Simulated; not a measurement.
# RuGe+ (sextet): PBE, r2SCAN, PBE0, B3LYP, wB97M-V, B2PLYP, RPA-PBE over vertical gaps between states, def2-SVP

How well do these functionals follow the top wave-function level for RuGe+ (sextet) over vertical gaps between states?

Program: an electronic-structure code, Gaussian basis. Level of theory: def2-SVP, all electrons in the functionals, frozen cores in the correlation of double hybrids and RPA. These are calculated values, not measurements.

Plan: PBE, r2SCAN, PBE0, B3LYP, wB97M-V, B2PLYP, RPA-PBE, at charge 1, sextet; charge 1, quartet; charge 1, octet.

11 further runs of the same task are left out: 5 that didn't finish, 6 set aside as unsound or not needed. Runs told in other sessions of the task aren't counted.

## 1. The system

The geometry is a PBE0/def2-TZVP stationary point (not a proven minimum). No spin-orbit coupling is included. Elements past krypton take def2 core potentials. The filled d shell of Ge may be among the frozen orbitals whatever the setting's name suggests.

2 atoms, charge 1, spin multiplicity 6.

Atoms are counted from 1 here; the program's logs count them from 0.

Bond lengths: Ru1–Ge2 2.529 Å.

No dispersion term is added; wB97M-V holds VV10 nonlocal correlation. B3LYP takes the VWN-RPA correlation.

The geometry shown and the zero of energy belong to the point charge 1, sextet. The yardstick, UCCSD(T), and other wave-function levels (R restricted, U unrestricted, valence and pair active spaces) come from earlier runs.

## 2. PBE, charge 1, sextet

The input, in.yaml:

```yaml
crystal:
  periodic: [false, false, false]
  atoms:
    - {symbol: Ru, position_ang: [0.000000, 0.000000, 0.000000]}
    - {symbol: Ge, position_ang: [0.000000, 0.000000, 2.528800]}
basis:
  gaussian: {orbitals: def2-SVP}
total_charge: 1
magnetization: {spin_polarized: true, initial_magnetization: 5}
hamiltonian: {xc: {name: PBE}}
output: {orbitals: {seedname: orbitals}}
```

Started as:

```sh
$ dft run in.yaml --threads 1 --pin off --events-out ev --progress --plain --max-ram 2393MiB
```

What it wrote:

```text
Functional definition: PBE
  name "PBE"
  cite "Perdew, Burke & Ernzerhof, Phys. Rev. Lett. 77, 3865 (1996) doi:10.1103/PhysRevLett.77.3865"
  parent pbe
  parameter kappa = 0.804
  parameter beta = 0.06672455060314922
  exchange = pbe_x(kappa = kappa, mu = beta*pi^2/3)
  correlation = pbe_c(beta = beta)
650 factors; their error is unknown
mean field evaluation 1: about -59058.1501 eV, gradient 4.9e1 eV
mean field evaluation 2: about -58796.9398 eV, gradient 1.4e2 eV
mean field evaluation 4: about -59048.8638 eV, gradient 6.0e1 eV
mean field evaluation 8: about -59074.3583 eV, gradient 2.1e0 eV
mean field evaluation 16: about -59074.3509 eV, gradient 1.7e-3 eV
mean field evaluation 32: about -59074.2179 eV, gradient 7.5e-5 eV
mean field evaluation 64: about -59074.1765 eV, gradient 1.3e-6 eV
mean field evaluation 96: about -59073.8109 eV, gradient 6.2e-1 eV
mean field evaluation 128: about -59073.9061 eV, gradient 4.9e0 eV
mean field evaluation 160: about -59072.4518 eV, gradient 2.5e0 eV
mean field evaluation 192: about -59074.2179 eV, gradient 2.6e-2 eV
mean field -59074.35086660 eV, -2170.9423523142 hartree, gradient 1.9e-6 eV, S^2 8.759853; 12 other end points of the search recorded, 0 dependent functions left out
reference -59074.35090809 eV, -2170.9423538392 hartree; 26, 21 occupied and 37, 42 virtual orbitals, 650 factors
Total energy: -59074.35090809 eV, -2170.9423538392 hartree
```

Run time: 31 s. Hardware: 1 thread of Arm Neoverse V1, shared host.

From the report: ⟨S²⟩ of the determinant 8.760 (pure sextet: 8.75).

## 3. PBE, charge 1, quartet

Edit in.yaml of step 2 so:

```diff
@@ -8,3 +8,3 @@
 total_charge: 1
-magnetization: {spin_polarized: true, initial_magnetization: 5}
+magnetization: {spin_polarized: true, initial_magnetization: 3}
 hamiltonian: {xc: {name: PBE}}
```

The command is unchanged.

What it wrote, shortened:

```text
Functional definition: PBE
  name "PBE"
  cite "Perdew, Burke & Ernzerhof, Phys. Rev. Lett. 77, 3865 (1996) doi:10.1103/PhysRevLett.77.3865"
  parent pbe
[...]
650 factors; their error is unknown
[...]
mean field -59075.94223192 eV, -2171.0008339112 hartree, gradient 8.1e-6 eV, S^2 3.883935; 14 other end points of the search recorded, 0 dependent functions left out
reference -59075.94227194 eV, -2171.0008353819 hartree; 25, 22 occupied and 38, 41 virtual orbitals, 650 factors
Total energy: -59075.94227194 eV, -2171.0008353819 hartree
```

Run time: 23 s. Hardware: 1 thread of Arm Neoverse V1, shared host.

From the report: ⟨S²⟩ of the determinant 3.884 (pure quartet: 3.75).

From charge 1, sextet: -36.7 kcal/mol.

## 4. PBE, charge 1, octet

Edit in.yaml of step 3 so:

```diff
@@ -8,3 +8,3 @@
 total_charge: 1
-magnetization: {spin_polarized: true, initial_magnetization: 3}
+magnetization: {spin_polarized: true, initial_magnetization: 7}
 hamiltonian: {xc: {name: PBE}}
```

Launched as before.

What it wrote, shortened:

```text
Functional definition: PBE
  name "PBE"
  cite "Perdew, Burke & Ernzerhof, Phys. Rev. Lett. 77, 3865 (1996) doi:10.1103/PhysRevLett.77.3865"
  parent pbe
[...]
650 factors; their error is unknown
[...]
mean field -59071.67629408 eV, -2170.8440635871 hartree, gradient 3.4e-6 eV, S^2 15.752937; 14 other end points of the search recorded, 0 dependent functions left out
reference -59071.67633406 eV, -2170.8440650563 hartree; 27, 20 occupied and 36, 43 virtual orbitals, 650 factors
Total energy: -59071.67633406 eV, -2170.8440650563 hartree
```

Run time: 24 s. Hardware: 1 thread of Arm Neoverse V1, shared host.

From the report: ⟨S²⟩ of the determinant 15.753 (pure octet: 15.75).

From charge 1, sextet: +61.7 kcal/mol.

## 5. r2SCAN, charge 1, sextet

The input, in.yaml:

```yaml
crystal:
  periodic: [false, false, false]
  atoms:
    - {symbol: Ru, position_ang: [0.000000, 0.000000, 0.000000]}
    - {symbol: Ge, position_ang: [0.000000, 0.000000, 2.528800]}
basis:
  gaussian: {orbitals: def2-SVP}
total_charge: 1
magnetization: {spin_polarized: true, initial_magnetization: 5}
hamiltonian: {xc: {name: r2SCAN}}
```

Launched as before.

What it wrote, shortened:

```text
Functional definition: r2SCAN
  name "r2SCAN"
  cite "Furness, Kaplan, Ning, Perdew & Sun, J. Phys. Chem. Lett. 11, 8208 (2020) doi:10.1021/acs.jpclett.0c02405"
  cite "Furness, Kaplan, Ning, Perdew & Sun, J. Phys. Chem. Lett. 11, 9248 (2020) doi:10.1021/acs.jpclett.0c03077"
  parent r2scan
[...]
650 factors; their error is unknown
[...]
mean field -59083.27181443 eV, -2171.2701911002 hartree, gradient 5.5e-6 eV, S^2 8.772516; 18 other end points of the search recorded, 0 dependent functions left out
reference -59083.27183147 eV, -2171.2701917267 hartree; 26, 21 occupied and 37, 42 virtual orbitals, 650 factors
Total energy: -59083.27183147 eV, -2171.2701917267 hartree
```

Run time: 99 s. Hardware: 1 thread of Arm Neoverse V1, shared host.

From the report: ⟨S²⟩ of the determinant 8.773 (pure sextet: 8.75).

## 6. r2SCAN, charge 1, quartet

Edit in.yaml of step 5 so:

```diff
@@ -8,3 +8,3 @@
 total_charge: 1
-magnetization: {spin_polarized: true, initial_magnetization: 5}
+magnetization: {spin_polarized: true, initial_magnetization: 3}
 hamiltonian: {xc: {name: r2SCAN}}
```

Launched as before.

What it wrote, shortened:

```text
Functional definition: r2SCAN
  name "r2SCAN"
  cite "Furness, Kaplan, Ning, Perdew & Sun, J. Phys. Chem. Lett. 11, 8208 (2020) doi:10.1021/acs.jpclett.0c02405"
  cite "Furness, Kaplan, Ning, Perdew & Sun, J. Phys. Chem. Lett. 11, 9248 (2020) doi:10.1021/acs.jpclett.0c03077"
  parent r2scan
[...]
650 factors; their error is unknown
[...]
mean field -59084.53839023 eV, -2171.3167369025 hartree, gradient 8.8e-6 eV, S^2 3.977123; 13 other end points of the search recorded, 0 dependent functions left out
reference -59084.53840636 eV, -2171.3167374953 hartree; 25, 22 occupied and 38, 41 virtual orbitals, 650 factors
Total energy: -59084.53840636 eV, -2171.3167374953 hartree
```

Wall time 54 s (1 thread of Arm Neoverse V1, shared host).

From the report: ⟨S²⟩ of the determinant 3.977 (pure quartet: 3.75).

From charge 1, sextet: -29.2 kcal/mol.

## 7. r2SCAN, charge 1, octet

Edit in.yaml of step 6 so:

```diff
@@ -8,3 +8,3 @@
 total_charge: 1
-magnetization: {spin_polarized: true, initial_magnetization: 3}
+magnetization: {spin_polarized: true, initial_magnetization: 7}
 hamiltonian: {xc: {name: r2SCAN}}
```

Same command.

What it wrote, shortened:

```text
Functional definition: r2SCAN
  name "r2SCAN"
  cite "Furness, Kaplan, Ning, Perdew & Sun, J. Phys. Chem. Lett. 11, 8208 (2020) doi:10.1021/acs.jpclett.0c02405"
  cite "Furness, Kaplan, Ning, Perdew & Sun, J. Phys. Chem. Lett. 11, 9248 (2020) doi:10.1021/acs.jpclett.0c03077"
  parent r2scan
[...]
650 factors; their error is unknown
[...]
mean field -59080.97575587 eV, -2171.1858125044 hartree, gradient 8.0e-6 eV, S^2 15.761008; 14 other end points of the search recorded, 0 dependent functions left out
reference -59080.97577340 eV, -2171.1858131486 hartree; 27, 20 occupied and 36, 43 virtual orbitals, 650 factors
Total energy: -59080.97577340 eV, -2171.1858131486 hartree
```

It took 70 s on 1 thread of Arm Neoverse V1, shared host.

From the report: ⟨S²⟩ of the determinant 15.761 (pure octet: 15.75).

From charge 1, sextet: +52.9 kcal/mol.

## 8. PBE0, charge 1, sextet

Edit in.yaml of step 7 so:

```diff
@@ -8,3 +8,4 @@
 total_charge: 1
-magnetization: {spin_polarized: true, initial_magnetization: 7}
-hamiltonian: {xc: {name: r2SCAN}}
+magnetization: {spin_polarized: true, initial_magnetization: 5}
+hamiltonian: {xc: {name: PBE0}}
+output: {orbitals: {seedname: orbitals}}
```

Launched as before.

What it wrote, shortened:

```text
Functional definition: PBE0
  name "PBE0"
  cite "Adamo & Barone, J. Chem. Phys. 110, 6158 (1999) doi:10.1063/1.478522"
  cite "Perdew, Burke & Ernzerhof, Phys. Rev. Lett. 77, 3865 (1996) doi:10.1103/PhysRevLett.77.3865"
  parent pbe
[...]
648 factors; integrals over basis functions are off by at most 5.1e-4 eV
[...]
mean field -59074.97853315 eV, -2170.9654186346 hartree, gradient 2.4e-6 eV, S^2 8.762748; 6 other end points of the search recorded, 0 dependent functions left out
reference -59074.97856490 eV, -2170.9654198015 hartree; 26, 21 occupied and 37, 42 virtual orbitals, 648 factors
Total energy: -59074.97856490 eV, -2170.9654198015 hartree
```

Wall time 23 s (1 thread of Arm Neoverse V1, shared host).

From the report: ⟨S²⟩ of the determinant 8.763 (pure sextet: 8.75).

## 9. PBE0, charge 1, quartet

Edit in.yaml of step 8 so:

```diff
@@ -8,3 +8,3 @@
 total_charge: 1
-magnetization: {spin_polarized: true, initial_magnetization: 5}
+magnetization: {spin_polarized: true, initial_magnetization: 3}
 hamiltonian: {xc: {name: PBE0}}
```

Launched as before.

What it wrote, shortened:

```text
Functional definition: PBE0
  name "PBE0"
  cite "Adamo & Barone, J. Chem. Phys. 110, 6158 (1999) doi:10.1063/1.478522"
  cite "Perdew, Burke & Ernzerhof, Phys. Rev. Lett. 77, 3865 (1996) doi:10.1103/PhysRevLett.77.3865"
  parent pbe
[...]
648 factors; integrals over basis functions are off by at most 5.1e-4 eV
[...]
mean field -59076.11287925 eV, -2171.0071050849 hartree, gradient 4.0e-6 eV, S^2 3.887150; 2 other end points of the search recorded, 0 dependent functions left out
reference -59076.11290923 eV, -2171.0071061866 hartree; 25, 22 occupied and 38, 41 virtual orbitals, 648 factors
Total energy: -59076.11290923 eV, -2171.0071061866 hartree
```

It took 8 s on 1 thread of Arm Neoverse V1, shared host.

From the report: ⟨S²⟩ of the determinant 3.887 (pure quartet: 3.75).

From charge 1, sextet: -26.2 kcal/mol.

## 10. PBE0, charge 1, octet

Edit in.yaml of step 9 so:

```diff
@@ -8,3 +8,3 @@
 total_charge: 1
-magnetization: {spin_polarized: true, initial_magnetization: 3}
+magnetization: {spin_polarized: true, initial_magnetization: 7}
 hamiltonian: {xc: {name: PBE0}}
```

Launched as before.

What it wrote, shortened:

```text
Functional definition: PBE0
  name "PBE0"
  cite "Adamo & Barone, J. Chem. Phys. 110, 6158 (1999) doi:10.1063/1.478522"
  cite "Perdew, Burke & Ernzerhof, Phys. Rev. Lett. 77, 3865 (1996) doi:10.1103/PhysRevLett.77.3865"
  parent pbe
[...]
648 factors; integrals over basis functions are off by at most 5.1e-4 eV
[...]
mean field -59072.62730230 eV, -2170.8790124946 hartree, gradient 8.9e-6 eV, S^2 15.757972; 3 other end points of the search recorded, 0 dependent functions left out
reference -59072.62733267 eV, -2170.8790136108 hartree; 27, 20 occupied and 36, 43 virtual orbitals, 648 factors
Total energy: -59072.62733267 eV, -2170.8790136108 hartree
```

It took 6.5 s on 1 thread of Arm Neoverse V1, shared host.

From the report: ⟨S²⟩ of the determinant 15.758 (pure octet: 15.75).

From charge 1, sextet: +54.2 kcal/mol.

## 11. B3LYP, charge 1, sextet

The input, in.yaml:

```yaml
crystal:
  periodic: [false, false, false]
  atoms:
    - {symbol: Ru, position_ang: [0.000000, 0.000000, 0.000000]}
    - {symbol: Ge, position_ang: [0.000000, 0.000000, 2.528800]}
basis:
  gaussian: {orbitals: def2-SVP}
total_charge: 1
magnetization: {spin_polarized: true, initial_magnetization: 5}
hamiltonian: {xc: {name: B3LYP}}
```

The command is unchanged.

What it wrote, shortened:

```text
Functional definition: B3LYP
  name "B3LYP"
  cite "Stephens, Devlin, Chabalowski & Frisch, J. Phys. Chem. 98, 11623 (1994) doi:10.1021/j100096a001"
  cite "Becke, Phys. Rev. A 38, 3098 (1988) doi:10.1103/PhysRevA.38.3098"
  cite "Lee, Yang & Parr, Phys. Rev. B 37, 785 (1988) doi:10.1103/PhysRevB.37.785"
  cite "Vosko, Wilk & Nusair, Can. J. Phys. 58, 1200 (1980) doi:10.1139/p80-159"
[...]
648 factors; integrals over basis functions are off by at most 5.1e-4 eV
[...]
mean field -59084.44109119 eV, -2171.3131612285 hartree, gradient 2.0e-6 eV, S^2 8.760963; 10 other end points of the search recorded, 0 dependent functions left out
reference -59084.44128994 eV, -2171.3131685328 hartree; 26, 21 occupied and 37, 42 virtual orbitals, 648 factors
Total energy: -59084.44128994 eV, -2171.3131685328 hartree
```

Run time: 35 s. Hardware: 1 thread of Arm Neoverse V1, shared host.

From the report: ⟨S²⟩ of the determinant 8.761 (pure sextet: 8.75).

## 12. B3LYP, charge 1, quartet

Edit in.yaml of step 11 so:

```diff
@@ -8,3 +8,3 @@
 total_charge: 1
-magnetization: {spin_polarized: true, initial_magnetization: 5}
+magnetization: {spin_polarized: true, initial_magnetization: 3}
 hamiltonian: {xc: {name: B3LYP}}
```

Same command.

What it wrote, shortened:

```text
Functional definition: B3LYP
  name "B3LYP"
  cite "Stephens, Devlin, Chabalowski & Frisch, J. Phys. Chem. 98, 11623 (1994) doi:10.1021/j100096a001"
  cite "Becke, Phys. Rev. A 38, 3098 (1988) doi:10.1103/PhysRevA.38.3098"
  cite "Lee, Yang & Parr, Phys. Rev. B 37, 785 (1988) doi:10.1103/PhysRevB.37.785"
  cite "Vosko, Wilk & Nusair, Can. J. Phys. 58, 1200 (1980) doi:10.1139/p80-159"
[...]
648 factors; integrals over basis functions are off by at most 5.1e-4 eV
[...]
mean field -59085.75109868 eV, -2171.3613031161 hartree, gradient 2.8e-6 eV, S^2 3.866767; 2 other end points of the search recorded, 0 dependent functions left out
reference -59085.75129766 eV, -2171.3613104282 hartree; 25, 22 occupied and 38, 41 virtual orbitals, 648 factors
Total energy: -59085.75129766 eV, -2171.3613104282 hartree
```

It took 12 s on 1 thread of Arm Neoverse V1, shared host.

From the report: ⟨S²⟩ of the determinant 3.867 (pure quartet: 3.75).

From charge 1, sextet: -30.2 kcal/mol.

## 13. B3LYP, charge 1, octet

Edit in.yaml of step 12 so:

```diff
@@ -8,3 +8,3 @@
 total_charge: 1
-magnetization: {spin_polarized: true, initial_magnetization: 3}
+magnetization: {spin_polarized: true, initial_magnetization: 7}
 hamiltonian: {xc: {name: B3LYP}}
```

Launched as before.

What it wrote, shortened:

```text
Functional definition: B3LYP
  name "B3LYP"
  cite "Stephens, Devlin, Chabalowski & Frisch, J. Phys. Chem. 98, 11623 (1994) doi:10.1021/j100096a001"
  cite "Becke, Phys. Rev. A 38, 3098 (1988) doi:10.1103/PhysRevA.38.3098"
  cite "Lee, Yang & Parr, Phys. Rev. B 37, 785 (1988) doi:10.1103/PhysRevB.37.785"
  cite "Vosko, Wilk & Nusair, Can. J. Phys. 58, 1200 (1980) doi:10.1139/p80-159"
[...]
648 factors; integrals over basis functions are off by at most 5.1e-4 eV
[...]
mean field -59081.76208842 eV, -2171.2147096927 hartree, gradient 1.8e-6 eV, S^2 15.755201; 10 other end points of the search recorded, 0 dependent functions left out
reference -59081.76227876 eV, -2171.2147166874 hartree; 27, 20 occupied and 36, 43 virtual orbitals, 648 factors
Total energy: -59081.76227876 eV, -2171.2147166874 hartree
```

It took 15 s on 1 thread of Arm Neoverse V1, shared host.

From the report: ⟨S²⟩ of the determinant 15.755 (pure octet: 15.75).

From charge 1, sextet: +61.8 kcal/mol.

## 14. wB97M-V, charge 1, sextet

Edit in.yaml of step 13 so:

```diff
@@ -8,3 +8,4 @@
 total_charge: 1
-magnetization: {spin_polarized: true, initial_magnetization: 7}
-hamiltonian: {xc: {name: B3LYP}}
+magnetization: {spin_polarized: true, initial_magnetization: 5}
+hamiltonian: {xc: {name: wB97M-V}}
+output: {orbitals: {seedname: orbitals}}
```

Launched as before.

What it wrote, shortened:

```text
Functional definition: wB97M-V
  name "wB97M-V"
  cite "Mardirossian & Head-Gordon, J. Chem. Phys. 144, 214110 (2016) doi:10.1063/1.4952647"
  cite "Becke, J. Chem. Phys. 107, 8554 (1997) doi:10.1063/1.475007"
  cite "Vydrov & Van Voorhis, J. Chem. Phys. 133, 244103 (2010) doi:10.1063/1.3521275"
  # Of w^i u^j: cxij and so on, Table III.
[...]
  gx(w, u) = 1 - cx + cx01*u + cx10*w
  gss(w, u) = css00 + css04*u^4 + css10*w + css20*w^2 + css43*w^4*u^3
  gos(w, u) = cos00 + cos10*w + (cos20 + cos21*u)*w^2 + (cos60 + cos61*u)*w^6
[...]
      + integral(e_c_pw_mod_opposite_spin*gos(b97_w_opposite, b97_u_opposite)) + vv10(b, c)
648 factors; integrals over basis functions are off by at most 5.1e-4 eV
161 factors; integrals over basis functions are off by at most 1.6e-5 eV
[...]
mean field -59076.88949795 eV, -2171.0356452958 hartree, gradient 1.6e-6 eV, S^2 8.761160; 7 other end points of the search recorded, 0 dependent functions left out
reference -59076.88954070 eV, -2171.0356468667 hartree; 26, 21 occupied and 37, 42 virtual orbitals, 648 factors
Total energy: -59076.88954070 eV, -2171.0356468667 hartree
```

It took 3.5 min on 1 thread of Arm Neoverse V1, shared host; peak memory 0.33 GiB.

From the report: ⟨S²⟩ of the determinant 8.761 (pure sextet: 8.75).

## 15. wB97M-V, charge 1, quartet

Edit in.yaml of step 14 so:

```diff
@@ -8,3 +8,3 @@
 total_charge: 1
-magnetization: {spin_polarized: true, initial_magnetization: 5}
+magnetization: {spin_polarized: true, initial_magnetization: 3}
 hamiltonian: {xc: {name: wB97M-V}}
```

Same command.

What it wrote, shortened:

```text
Functional definition: wB97M-V
  name "wB97M-V"
  cite "Mardirossian & Head-Gordon, J. Chem. Phys. 144, 214110 (2016) doi:10.1063/1.4952647"
  cite "Becke, J. Chem. Phys. 107, 8554 (1997) doi:10.1063/1.475007"
  cite "Vydrov & Van Voorhis, J. Chem. Phys. 133, 244103 (2010) doi:10.1063/1.3521275"
  # Of w^i u^j: cxij and so on, Table III.
[...]
  gx(w, u) = 1 - cx + cx01*u + cx10*w
  gss(w, u) = css00 + css04*u^4 + css10*w + css20*w^2 + css43*w^4*u^3
  gos(w, u) = cos00 + cos10*w + (cos20 + cos21*u)*w^2 + (cos60 + cos61*u)*w^6
[...]
      + integral(e_c_pw_mod_opposite_spin*gos(b97_w_opposite, b97_u_opposite)) + vv10(b, c)
648 factors; integrals over basis functions are off by at most 5.1e-4 eV
161 factors; integrals over basis functions are off by at most 1.6e-5 eV
[...]
mean field -59077.87363199 eV, -2171.0718115545 hartree, gradient 6.1e-6 eV, S^2 3.796873; 6 other end points of the search recorded, 0 dependent functions left out
reference -59077.87367644 eV, -2171.0718131880 hartree; 25, 22 occupied and 38, 41 virtual orbitals, 648 factors
Total energy: -59077.87367644 eV, -2171.0718131880 hartree
```

Wall time 81 s (1 thread of Arm Neoverse V1, shared host); peak memory 0.31 GiB.

From the report: ⟨S²⟩ of the determinant 3.797 (pure quartet: 3.75).

From charge 1, sextet: -22.7 kcal/mol.

## 16. wB97M-V, charge 1, octet

Edit in.yaml of step 15 so:

```diff
@@ -8,3 +8,3 @@
 total_charge: 1
-magnetization: {spin_polarized: true, initial_magnetization: 3}
+magnetization: {spin_polarized: true, initial_magnetization: 7}
 hamiltonian: {xc: {name: wB97M-V}}
```

Launched as before.

What it wrote, shortened:

```text
Functional definition: wB97M-V
  name "wB97M-V"
  cite "Mardirossian & Head-Gordon, J. Chem. Phys. 144, 214110 (2016) doi:10.1063/1.4952647"
  cite "Becke, J. Chem. Phys. 107, 8554 (1997) doi:10.1063/1.475007"
  cite "Vydrov & Van Voorhis, J. Chem. Phys. 133, 244103 (2010) doi:10.1063/1.3521275"
  # Of w^i u^j: cxij and so on, Table III.
[...]
  gx(w, u) = 1 - cx + cx01*u + cx10*w
  gss(w, u) = css00 + css04*u^4 + css10*w + css20*w^2 + css43*w^4*u^3
  gos(w, u) = cos00 + cos10*w + (cos20 + cos21*u)*w^2 + (cos60 + cos61*u)*w^6
[...]
      + integral(e_c_pw_mod_opposite_spin*gos(b97_w_opposite, b97_u_opposite)) + vv10(b, c)
648 factors; integrals over basis functions are off by at most 5.1e-4 eV
161 factors; integrals over basis functions are off by at most 1.6e-5 eV
[...]
mean field -59074.37285972 eV, -2170.9431605466 hartree, gradient 4.0e-6 eV, S^2 15.761600; 3 other end points of the search recorded, 0 dependent functions left out
reference -59074.37289641 eV, -2170.9431618951 hartree; 27, 20 occupied and 36, 43 virtual orbitals, 648 factors
Total energy: -59074.37289641 eV, -2170.9431618951 hartree
```

Run time: 32 s. Hardware: 1 thread of Arm Neoverse V1, shared host; peak memory 0.31 GiB.

From the report: ⟨S²⟩ of the determinant 15.762 (pure octet: 15.75).

From charge 1, sextet: +58.0 kcal/mol.

(Continued in part 2 of 2.)
